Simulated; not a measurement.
# ClH3O3Sn: trial inputs and their diagnosis

Aim: try 3 inputs for ClH3O3Sn as typed, read how each ends, and find what has to change.

The runs use an electronic-structure code, Gaussian basis; the settings change from run to run.

### Step 1. The relaxed structure

The geometry comes from an earlier relaxation with PBE0-D4 in a triple-zeta def2 set; it is a stationary point, not always the lowest conformer. Sn takes a core potential in def2 sets; no spin-orbit term is included.

SMILES `[OH][Sn]([OH])([OH])[Cl]`, 8 atoms, charge 0, spin multiplicity 1.

Atoms are counted from 1 here; the program's logs count them from 0.

Bond lengths: O1–Sn2 1.940 Å, O1–H6 0.962 Å, Sn2–O3 1.939 Å, Sn2–O4 1.933 Å, Sn2–Cl5 2.305 Å, O3–H7 0.961 Å, O4–H8 0.962 Å. Angles: Sn2–O1–H6 112.7°, O1–Sn2–O3 108.6°, O1–Sn2–O4 113.0°, O1–Sn2–Cl5 107.2°, O3–Sn2–O4 105.6°, O3–Sn2–Cl5 113.6°, O4–Sn2–Cl5 109.0°, Sn2–O3–H7 113.0°, Sn2–O4–H8 111.5°.

### Step 2. Input 1

Input file in.yaml:

```yaml
crystal:
  periodic: [false, false, false]
  atoms:
    - {symbol: O, position_ang: [-0.678321, 0.628322, 0.750832]}
    - {symbol: Sn, position_ang: [-0.021041, 0.045877, -0.162010]}
    - {symbol: O, position_ang: [1.196001, -0.361726, 0.230907]}
    - {symbol: O, position_ang: [-0.641614, -0.916462, -0.616870]}
    - {symbol: Cl, position_ang: [0.042124, 1.131435, -1.160140]}
    - {symbol: H, position_ang: [-0.859467, 1.189849, 0.596395]}
    - {symbol: H, position_ang: [1.435256, 0.010965, 0.664127]}
    - {symbol: H, position_ang: [-0.261645, -1.386270, -0.522654]}
basis:
  gaussian: {orbitals: def2-TZVPD, final_grid: {core_spheres: 20, valence_spheres: 16, degree: 47}, point_charges: [{charge: 1.00, position_ang: [6.447, -0.497, -0.624]}]}
total_charge: -1
magnetization: {spin_polarized: true, initial_magnetization: 1}
hamiltonian: {xc: {name: HSE06}}
correlation: {method: rpa}
```

Run with:

```sh
$ dft run in.yaml --threads 4 --pin off --events-out ev --progress --plain --max-ram 10444MiB
```

Log:

```text
Functional definition: HSE06
  name "HSE06"
  cite "Heyd, Scuseria & Ernzerhof, J. Chem. Phys. 118, 8207 (2003) doi:10.1063/1.1564060"
  cite "Krukau, Vydrov, Izmaylov & Scuseria, J. Chem. Phys. 125, 224106 (2006) doi:10.1063/1.2404663"
  cite "Heyd & Scuseria, J. Chem. Phys. 120, 7274 (2004) doi:10.1063/1.1668634"
  cite "Ernzerhof & Perdew, J. Chem. Phys. 109, 3313 (1998) doi:10.1063/1.476928"
  cite "Perdew, Burke & Ernzerhof, Phys. Rev. Lett. 77, 3865 (1996) doi:10.1103/PhysRevLett.77.3865"
  parent pbe
  parameter a = 0.25
  parameter omega = 0.11/bohr
  # The whole range is PBE's own exchange, as in plane waves. The composition of these papers is wPBEh.
  exchange = pbe_x - a*pbe_x_sr(omega) + a*exact_x_sr(omega)
  correlation = pbe_c
1758 factors; integrals over basis functions are off by at most 5.4e-4 eV
127 factors; integrals over basis functions are off by at most 8.8e-7 eV
mean field evaluation 1: about -24409.5014 eV, gradient 8.7e1 eV
mean field evaluation 2: about -24410.0808 eV, gradient 8.7e1 eV
mean field evaluation 4: about -24423.3944 eV, gradient 3.7e1 eV
mean field evaluation 8: about -24428.1077 eV, gradient 8.4e-1 eV
mean field evaluation 16: about -24428.1337 eV, gradient 2.7e-4 eV
mean field -24428.13366999 eV, -897.7173543883 hartree, gradient 7.1e-6 eV, S^2 0.750127; 0 other end points of the search recorded, 0 dependent functions left out
12 core orbitals not correlated: weight in the atoms' cores, before any rotation towards them, 0.995 or more for the frozen orbitals, at most 0.003 for the correlated occupied ones
reference -24359.59410267 eV, -895.1985717472 hartree; 22, 21 occupied and 215, 216 virtual orbitals, 1758 factors
Total energy: -24406.51497474 eV, -896.9228819916 hartree
```

It took 15 s on 4 threads of INTEL XEON PLATINUM 8581C at 2.10GHz, shared host; peak memory 1.3 GiB.

Diagnosis: It ended without an error, which proves nothing about the input. The geometry is squeezed well below its size. The shortest distance is 0.61 Å (O1–H6), against 0.96 Å in the relaxed molecule. It also asks for charge -1 and multiplicity 2, another species or state than the molecule above. Its energy is no property of the relaxed molecule. Cure: use the relaxed coordinates, and remove the point charge, and set charge and spin to those of the species named.

### Step 3. Input 2

Input file in.yaml:

```yaml
crystal:
  periodic: [false, false, false]
  atoms:
    - {symbol: O, position_ang: [-0.969030, 0.897603, 1.251386]}
    - {symbol: Sn, position_ang: [-0.035069, 0.065539, -0.231443]}
    - {symbol: O, position_ang: [1.708573, -0.516751, 0.384845]}
    - {symbol: O, position_ang: [-0.916592, -1.527437, -0.881243]}
    - {symbol: Cl, position_ang: [0.060177, 1.616336, -1.933567]}
    - {symbol: H, position_ang: [-1.432445, 1.699785, 0.993992]}
    - {symbol: H, position_ang: [2.050365, 0.018275, 1.106879]}
    - {symbol: H, position_ang: [-0.373778, -2.310450, -0.746648]}
basis:
  gaussian: {orbitals: def2-SVPD}
total_charge: -2
hamiltonian: {xc: {name: B3LYP5}}
output: {forces: true}
```

Launched as before.

Log, shortened:

```text
Functional definition: B3LYP5
  name "B3LYP5"
  cite "Stephens, Devlin, Chabalowski & Frisch, J. Phys. Chem. 98, 11623 (1994) doi:10.1021/j100096a001"
  cite "Becke, Phys. Rev. A 38, 3098 (1988) doi:10.1103/PhysRevA.38.3098"
  cite "Lee, Yang & Parr, Phys. Rev. B 37, 785 (1988) doi:10.1103/PhysRevB.37.785"
  cite "Vosko, Wilk & Nusair, Can. J. Phys. 58, 1200 (1980) doi:10.1139/p80-159"
[...]
1571 factors; integrals over basis functions are off by at most 1.1e-3 eV
[...]
mean field -24530.91966559 eV, -901.4946700558 hartree, gradient 7.7e-5 eV, S^2 0.000000; 0 other end points of the search recorded, 0 dependent functions left out
[...]
reference -24530.91988979 eV, -901.4946782952 hartree; 34, 34 occupied and 118, 118 virtual orbitals, 1571 factors
Total energy: -24530.91988979 eV, -901.4946782952 hartree
Atom 0 at    -0.969030     0.897603     1.251386 Å, force    -1.211958     0.798795     2.601715 eV/Å
Atom 1 at    -0.035069     0.065539    -0.231443 Å, force     0.125494    -0.056537     0.251427 eV/Å
Atom 2 at     1.708573    -0.516751     0.384845 Å, force     2.413305    -1.412675     0.503934 eV/Å
Atom 3 at    -0.916592    -1.527437    -0.881243 Å, force    -1.756889    -2.153216    -1.086543 eV/Å
Atom 4 at     0.060177     1.616336    -1.933567 Å, force     0.142405     2.498682    -2.765864 eV/Å
Atom 5 at    -1.432445     1.699785     0.993992 Å, force    -0.327418     0.510384    -0.111621 eV/Å
Atom 6 at     2.050365     0.018275     1.106879 Å, force     0.276913     0.403353     0.532556 eV/Å
Atom 7 at    -0.373778    -2.310450    -0.746648 Å, force     0.338148    -0.588786     0.074396 eV/Å
Dipole moment:     0.023945     0.029383     0.086461 e Å
```

It took 2.3 s on 4 threads of INTEL XEON PLATINUM 8581C at 2.10GHz, shared host; peak memory 0.46 GiB.

**Diagnosis.** It ended without an error, which proves nothing about the input. The charge is far from anything that the molecule holds. It asks for charge -2; the species has 0. Its energy belongs to another ion. Cure: type the charge that the molecule really has.

### Step 4. Input 3

Input file in.yaml:

```yaml
crystal:
  periodic: [false, false, false]
  atoms:
    - {symbol: O, position_ang: [-0.969030, 0.897603, 1.251386]}
    - {symbol: Sn, position_ang: [-0.035069, 0.065539, -0.231443]}
    - {symbol: O, position_ang: [1.708573, -0.516751, 0.384845]}
    - {symbol: O, position_ang: [-0.916592, -1.527437, -0.881243]}
    - {symbol: Cl, position_ang: [0.060177, 1.616336, -1.933567]}
    - {symbol: H, position_ang: [-1.432445, 1.699785, 0.993992]}
    - {symbol: H, position_ang: [2.050365, 0.018275, 1.106879]}
    - {symbol: H, position_ang: [-0.373778, -2.310450, -0.746648]}
basis:
  gaussian: {orbitals: STO-3G, point_charges: [{charge: 2.00, position_ang: [5.557, -0.654, -0.208]}]}
total_charge: 1
magnetization: {spin_polarized: true, initial_magnetization: 1}
hamiltonian: {xc: {name: wB97M-V}, dispersion: d4}
output: {forces: true}
```

Same command.

Log:

```text
Error: invalid value for `hamiltonian.dispersion`: no damping is tabulated for this functional; type it, or the functional that lends it
```

Wall time 0.05 s (4 threads of INTEL XEON PLATINUM 8581C at 2.10GHz, shared host).

**Diagnosis.** Refused before any calculation. The dispersion term doesn't go with the functional. It also asks for charge 1 and multiplicity 2, another species or state than the molecule above. To mend it, leave the dispersion key out, since this functional holds its own nonlocal correlation, and remove the point charge, and set charge and spin to those of the species named.

### Step 5. Summary

```csv
input,level,ended,cause,time
1,RPA/def2-TZVPD,converged,the geometry is squeezed well below its size,15 s
2,B3LYP5/def2-SVPD,converged,the charge is far from anything that the molecule holds,2.3 s
3,wB97M-V/STO-3G,refused,the dispersion term doesn't go with the functional,0.05 s
```

**Reading.** 2 converged, 1 refused. A refusal costs next to no computing time. The dangerous case is the input that converges on a wrong geometry, charge, spin, basis or grid: often only a look at the input shows it.

A small anion of this charge may not be bound in the gas phase; the finite basis can hold electrons that would leave.

Hardware for the timed run behind this: 4 threads of Arm Neoverse V2. The machine was shared with other jobs. The program was a development build.
